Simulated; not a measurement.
**In₂H₆S₂: one molecule under many settings**

How do the results and run time of In₂H₆S₂ respond when the settings are drawn wide?

The runs use an electronic-structure code, Gaussian basis; the settings change from run to run.

## 1. The relaxed structure

An earlier PBE0-D4 in a triple-zeta def2 set relaxation fixed the geometry. In takes a core potential in def2 sets; no spin-orbit term is included.

SMILES `[SH+]1[InH2-][SH+][InH2-]1`, 10 atoms, charge 0, spin multiplicity 1.

Atoms are counted from 1 here; the program's logs count them from 0.

Bond lengths: S1–In2 2.601 Å, S1–In4 2.601 Å, S1–H5 1.343 Å, In2–S3 2.601 Å, In2–H6 1.708 Å, In2–H7 1.710 Å, S3–In4 2.601 Å, S3–H8 1.343 Å, In4–H9 1.710 Å, In4–H10 1.708 Å. Angles: In2–S1–In4 87.3°, In2–S1–H5 95.0°, In4–S1–H5 95.0°, S1–In2–S3 91.9°, S1–In2–H6 104.6°, S1–In2–H7 106.5°, S3–In2–H6 104.6°, S3–In2–H7 106.5°, H6–In2–H7 134.6°, In2–S3–In4 87.3°, In2–S3–H8 95.0°, In4–S3–H8 95.0°, S1–In4–S3 91.9°, S1–In4–H9 106.5°, S1–In4–H10 104.6°, S3–In4–H9 106.5°, S3–In4–H10 104.6°, H9–In4–H10 134.6°.

## 2. B3LYP/def2-SVP

Set apart from the defaults: D4 dispersion.

The input, in.yaml:

```yaml
crystal:
  periodic: [false, false, false]
  atoms:
    - {symbol: S, position_ang: [0.324946, 0.998988, -1.547110]}
    - {symbol: In, position_ang: [1.478364, -1.017340, -0.376431]}
    - {symbol: S, position_ang: [-0.165545, -0.898014, 1.635941]}
    - {symbol: In, position_ang: [-1.010963, 1.358291, 0.655783]}
    - {symbol: H, position_ang: [-0.626232, 0.261215, -2.142758]}
    - {symbol: H, position_ang: [2.945357, -0.384339, 0.227009]}
    - {symbol: H, position_ang: [1.049139, -2.409565, -1.272441]}
    - {symbol: H, position_ang: [-1.118762, -1.644109, 1.054074]}
    - {symbol: H, position_ang: [-2.660669, 1.130863, 0.265777]}
    - {symbol: H, position_ang: [-0.132336, 2.552808, 1.503158]}
basis:
  gaussian: {orbitals: def2-SVP}
hamiltonian: {xc: {name: B3LYP}, dispersion: d4}
output: {forces: true}
```

Run with:

```
$ dft run in.yaml --threads 4 --pin off --events-out ev --progress --plain --max-ram 11315MiB
```

The log of the run, shortened:

```text
Functional definition: B3LYP
  name "B3LYP"
  cite "Stephens, Devlin, Chabalowski & Frisch, J. Phys. Chem. 98, 11623 (1994) doi:10.1021/j100096a001"
  cite "Becke, Phys. Rev. A 38, 3098 (1988) doi:10.1103/PhysRevA.38.3098"
  cite "Lee, Yang & Parr, Phys. Rev. B 37, 785 (1988) doi:10.1103/PhysRevB.37.785"
  cite "Vosko, Wilk & Nusair, Can. J. Phys. 58, 1200 (1980) doi:10.1139/p80-159"
[...]
1308 factors; integrals over basis functions are off by at most 5.5e-4 eV
[...]
mean field -32115.67746644 eV, -1180.2293781035 hartree, gradient 7.6e-5 eV, S^2 0.000000; 0 other end points of the search recorded, 0 dependent functions left out
[...]
reference -32115.67780258 eV, -1180.2293904566 hartree; 40, 40 occupied and 78, 78 virtual orbitals, 1308 factors
Total energy: -32116.22184586 eV, -1180.2493836784 hartree
Atom 0 at     0.324946     0.998988    -1.547110 Å, force     0.190264     0.316147    -0.268605 eV/Å
Atom 1 at     1.478364    -1.017340    -0.376431 Å, force     0.320452    -0.213665    -0.078149 eV/Å
Atom 2 at    -0.165545    -0.898014     1.635941 Å, force     0.081418    -0.104484     0.436999 eV/Å
Atom 3 at    -1.010963     1.358291     0.655783 Å, force    -0.214142     0.296585     0.143499 eV/Å
Atom 4 at    -0.626232     0.261215    -2.142758 Å, force    -0.190443    -0.136144    -0.146197 eV/Å
Atom 5 at     2.945357    -0.384339     0.227009 Å, force     0.133950     0.050160     0.050474 eV/Å
Atom 6 at     1.049139    -2.409565    -1.272441 Å, force    -0.038983    -0.131318    -0.084183 eV/Å
Atom 7 at    -1.118762    -1.644109     1.054074 Å, force    -0.198470    -0.166850    -0.094458 eV/Å
Atom 8 at    -2.660669     1.130863     0.265777 Å, force    -0.155421    -0.020245    -0.035864 eV/Å
Atom 9 at    -0.132336     2.552808     1.503158 Å, force     0.071376     0.109815     0.076484 eV/Å
Dipole moment:    -0.238423    -0.185792    -0.147368 e Å
```

Wall time 1.4 s (4 threads of Intel Xeon 6975P-C, shared host); peak memory 0.32 GiB.

Largest force 0.457 eV/Å, dipole 1.62 D.

## 3. CCSD(T)/def2-mTZVPP

Set apart from the defaults: a grid of angular degree 47, correlated electrons set to all, high accuracy.

Changes to in.yaml since step 2:

```diff
@@ -14,4 +14,5 @@
 basis:
-  gaussian: {orbitals: def2-SVP}
-hamiltonian: {xc: {name: B3LYP}, dispersion: d4}
-output: {forces: true}
+  gaussian: {orbitals: def2-mTZVPP, final_grid: {core_spheres: 20, valence_spheres: 16, degree: 47}}
+hamiltonian: {xc: {name: HF}}
+correlation: {method: ccsd_t, electrons: all}
+accuracy: high
```

Launched as before.

The log of the run, shortened:

```text
Functional definition: HF
  name "HF"
  cite "Fock, Z. Phys. 61, 126 (1930) doi:10.1007/BF01340294"
  parent pbe
[...]
3432 factors; integrals over basis functions are off by at most 3.9e-9 eV
[...]
mean field -32029.18586493 eV, -1177.0508703743 hartree, gradient 6.2e-8 eV, S^2 0.000000; 0 other end points of the search recorded, 0 dependent functions left out
reference -32029.18586493 eV, -1177.0508703743 hartree; 40, 40 occupied and 116, 116 virtual orbitals, 3432 factors
second order -19.10395242 eV of doubles, -0.00000000 eV of singles
cycle   1  -19.82261907 eV  change   -7.2e-1 eV  update   1.1e-1
[...]
cycle  19  -20.51511944 eV  change    2.7e-9 eV  update   2.7e-9
perturbative correction -0.69257920 eV, -0.0254518160 hartree
Total energy: -32050.39356357 eV, -1177.8302389240 hartree
```

It took 3 min on 4 threads of Intel Xeon 6975P-C, shared host; peak memory 4.5 GiB.

T1 0.009.

## 4. wB97X/def2-TZVPP

Set apart from the defaults: density fitting with def2-universal-jkfit.

Changes to in.yaml since step 3:

```diff
@@ -14,5 +14,4 @@
 basis:
-  gaussian: {orbitals: def2-mTZVPP, final_grid: {core_spheres: 20, valence_spheres: 16, degree: 47}}
-hamiltonian: {xc: {name: HF}}
-correlation: {method: ccsd_t, electrons: all}
-accuracy: high
+  gaussian: {orbitals: def2-TZVPP, fitting: {mean_field: def2-universal-jkfit}}
+hamiltonian: {xc: {name: wB97X}}
+output: {forces: true}
```

Launched as before.

The log of the run, shortened:

```text
Functional definition: wB97X
  name "wB97X"
  cite "Chai & Head-Gordon, J. Chem. Phys. 128, 084106 (2008) doi:10.1063/1.2834918"
  cite "Becke, J. Chem. Phys. 107, 8554 (1997) doi:10.1063/1.475007"
[...]
  # The coefficients of nought are those of the uniform gas.
[...]
      + exact_x_lr(omega)
[...]
      + integral(e_c_pw_opposite_spin*poly(b97_u_opposite, 1, cos1, cos2, cos3, cos4))
800 factors; integrals over basis functions are off by at most 1.3e0 eV
800 factors; integrals over basis functions are off by at most 3.7e-6 eV
[...]
mean field -32121.16792426 eV, -1180.4311487070 hartree, gradient 8.3e-6 eV, S^2 0.000000; 0 other end points of the search recorded, 0 dependent functions left out
[...]
reference -32121.16787302 eV, -1180.4311468239 hartree; 40, 40 occupied and 228, 228 virtual orbitals, 800 factors
Total energy: -32121.16787302 eV, -1180.4311468239 hartree
Atom 0 at     0.324946     0.998988    -1.547110 Å, force    -0.132844    -0.125620    -0.031051 eV/Å
Atom 1 at     1.478364    -1.017340    -0.376431 Å, force     0.017195     0.011035     0.009048 eV/Å
Atom 2 at    -0.165545    -0.898014     1.635941 Å, force    -0.118632    -0.070347    -0.124055 eV/Å
Atom 3 at    -1.010963     1.358291     0.655783 Å, force     0.014461     0.013724     0.010150 eV/Å
Atom 4 at    -0.626232     0.261215    -2.142758 Å, force     0.108588     0.097821     0.036413 eV/Å
Atom 5 at     2.945357    -0.384339     0.227009 Å, force    -0.011609    -0.030784    -0.020215 eV/Å
Atom 6 at     1.049139    -2.409565    -1.272441 Å, force     0.025678     0.027174     0.020257 eV/Å
Atom 7 at    -1.118762    -1.644109     1.054074 Å, force     0.099912     0.064679     0.092321 eV/Å
Atom 8 at    -2.660669     1.130863     0.265777 Å, force     0.033982     0.019194     0.016863 eV/Å
Atom 9 at    -0.132336     2.552808     1.503158 Å, force    -0.036730    -0.006876    -0.009730 eV/Å
Dipole moment:    -0.208397    -0.162398    -0.128796 e Å
```

It took 5.5 s on 4 threads of Intel Xeon 6975P-C, shared host; peak memory 1.1 GiB.

Largest force 0.186 eV/Å, dipole 1.41 D.

## 5. wB97M-V/ANO-RCC-VTZP

Changes to in.yaml since step 4:

```diff
@@ -14,4 +14,4 @@
 basis:
-  gaussian: {orbitals: def2-TZVPP, fitting: {mean_field: def2-universal-jkfit}}
-hamiltonian: {xc: {name: wB97X}}
+  gaussian: {orbitals: ANO-RCC-VTZP}
+hamiltonian: {xc: {name: wB97M-V}}
 output: {forces: true}
```

Launched as before.

The log of the run, shortened:

```text
Functional definition: wB97M-V
  name "wB97M-V"
  cite "Mardirossian & Head-Gordon, J. Chem. Phys. 144, 214110 (2016) doi:10.1063/1.4952647"
  cite "Becke, J. Chem. Phys. 107, 8554 (1997) doi:10.1063/1.475007"
  cite "Vydrov & Van Voorhis, J. Chem. Phys. 133, 244103 (2010) doi:10.1063/1.3521275"
  # Of w^i u^j: cxij and so on, Table III.
[...]
  gx(w, u) = 1 - cx + cx01*u + cx10*w
  gss(w, u) = css00 + css04*u^4 + css10*w + css20*w^2 + css43*w^4*u^3
  gos(w, u) = cos00 + cos10*w + (cos20 + cos21*u)*w^2 + (cos60 + cos61*u)*w^6
[...]
      + integral(e_c_pw_mod_opposite_spin*gos(b97_w_opposite, b97_u_opposite)) + vv10(b, c)
2456 factors; their error is unknown
462 factors; integrals over basis functions are off by at most 8.6e-6 eV
[...]
Relativity: scalar
Atom 0 at     0.324946     0.998988    -1.547110 Å, force    -0.029206    -0.014391    -0.037125 eV/Å
Atom 1 at     1.478364    -1.017340    -0.376431 Å, force     0.021381    -0.027624    -0.013345 eV/Å
Atom 2 at    -0.165545    -0.898014     1.635941 Å, force    -0.034728    -0.035450    -0.002019 eV/Å
Atom 3 at    -1.010963     1.358291     0.655783 Å, force    -0.029718     0.021223     0.007808 eV/Å
Atom 4 at    -0.626232     0.261215    -2.142758 Å, force     0.030560     0.021569     0.023758 eV/Å
Atom 5 at     2.945357    -0.384339     0.227009 Å, force    -0.054911    -0.033006    -0.028210 eV/Å
Atom 6 at     1.049139    -2.409565    -1.272441 Å, force     0.032396     0.063000     0.042641 eV/Å
Atom 7 at    -1.118762    -1.644109     1.054074 Å, force     0.031901     0.027139     0.014684 eV/Å
Atom 8 at    -2.660669     1.130863     0.265777 Å, force     0.075994     0.021339     0.024612 eV/Å
Atom 9 at    -0.132336     2.552808     1.503158 Å, force    -0.043669    -0.043799    -0.032805 eV/Å
Dipole moment:    -0.187960    -0.146473    -0.116162 e Å
```

Wall time 30 s (4 threads of Intel Xeon 6975P-C, shared host); peak memory 2.6 GiB.

Largest force 0.083 eV/Å, dipole 1.27 D.

## 6. B3LYP/def2-TZVPP

This run has atoms shaken by 0.08 Å, a grid of angular degree 47, a point charge of 0.50 e beside it.

The input, in.yaml:

```yaml
crystal:
  periodic: [false, false, false]
  atoms:
    - {symbol: S, position_ang: [0.335324, 1.044208, -1.504319]}
    - {symbol: In, position_ang: [1.436220, -0.882824, -0.527422]}
    - {symbol: S, position_ang: [-0.151675, -0.827846, 1.689394]}
    - {symbol: In, position_ang: [-0.997472, 1.391189, 0.727501]}
    - {symbol: H, position_ang: [-0.692118, 0.246678, -2.217266]}
    - {symbol: H, position_ang: [2.870793, -0.403357, 0.375863]}
    - {symbol: H, position_ang: [0.976953, -2.359969, -1.373997]}
    - {symbol: H, position_ang: [-1.060436, -1.592514, 1.005202]}
    - {symbol: H, position_ang: [-2.677176, 0.866919, 0.299579]}
    - {symbol: H, position_ang: [-0.280055, 2.690926, 1.473844]}
basis:
  gaussian: {orbitals: def2-TZVPP, final_grid: {core_spheres: 20, valence_spheres: 16, degree: 47}, point_charges: [{charge: 0.50, position_ang: [6.837, 0.611, 0.112]}]}
hamiltonian: {xc: {name: B3LYP}}
output: {forces: true}
```

Same command.

The log of the run, shortened:

```text
Functional definition: B3LYP
  name "B3LYP"
  cite "Stephens, Devlin, Chabalowski & Frisch, J. Phys. Chem. 98, 11623 (1994) doi:10.1021/j100096a001"
  cite "Becke, Phys. Rev. A 38, 3098 (1988) doi:10.1103/PhysRevA.38.3098"
  cite "Lee, Yang & Parr, Phys. Rev. B 37, 785 (1988) doi:10.1103/PhysRevB.37.785"
  cite "Vosko, Wilk & Nusair, Can. J. Phys. 58, 1200 (1980) doi:10.1139/p80-159"
[...]
1876 factors; their error is unknown
[...]
mean field -32123.33572211 eV, -1180.5108138085 hartree, gradient 6.3e-5 eV, S^2 0.000000; 0 other end points of the search recorded, 0 dependent functions left out
[...]
reference -32123.33607161 eV, -1180.5108266524 hartree; 40, 40 occupied and 228, 228 virtual orbitals, 1876 factors
Total energy: -32123.33607161 eV, -1180.5108266524 hartree
Atom 0 at     0.335324     1.044208    -1.504319 Å, force    -2.048421    -0.364974    -2.094964 eV/Å
Atom 1 at     1.436220    -0.882824    -0.527422 Å, force     0.574081    -1.422995     0.946008 eV/Å
Atom 2 at    -0.151675    -0.827846     1.689394 Å, force    -0.124214    -0.720920    -0.483928 eV/Å
Atom 3 at    -0.997472     1.391189     0.727501 Å, force    -1.702287    -0.713711    -0.271862 eV/Å
Atom 4 at    -0.692118     0.246678    -2.217266 Å, force     1.742086     1.412572     1.232556 eV/Å
Atom 5 at     2.870793    -0.403357     0.375863 Å, force    -0.116960    -0.053374    -0.463401 eV/Å
Atom 6 at     0.976953    -2.359969    -1.373997 Å, force     0.249138     0.467917     0.217078 eV/Å
Atom 7 at    -1.060436    -1.592514     1.005202 Å, force     0.310741     0.421850     0.482212 eV/Å
Atom 8 at    -2.677176     0.866919     0.299579 Å, force     0.840130     0.485954     0.159152 eV/Å
Atom 9 at    -0.280055     2.690926     1.473844 Å, force     0.309591     0.497914     0.265396 eV/Å
Dipole moment:    -0.342194     0.032436    -0.277856 e Å
```

Wall time 5.5 s (4 threads of Intel Xeon 6975P-C, shared host); peak memory 1.1 GiB.

Largest force 2.953 eV/Å, dipole 2.12 D.

(Part 1 of 2 ends here.)
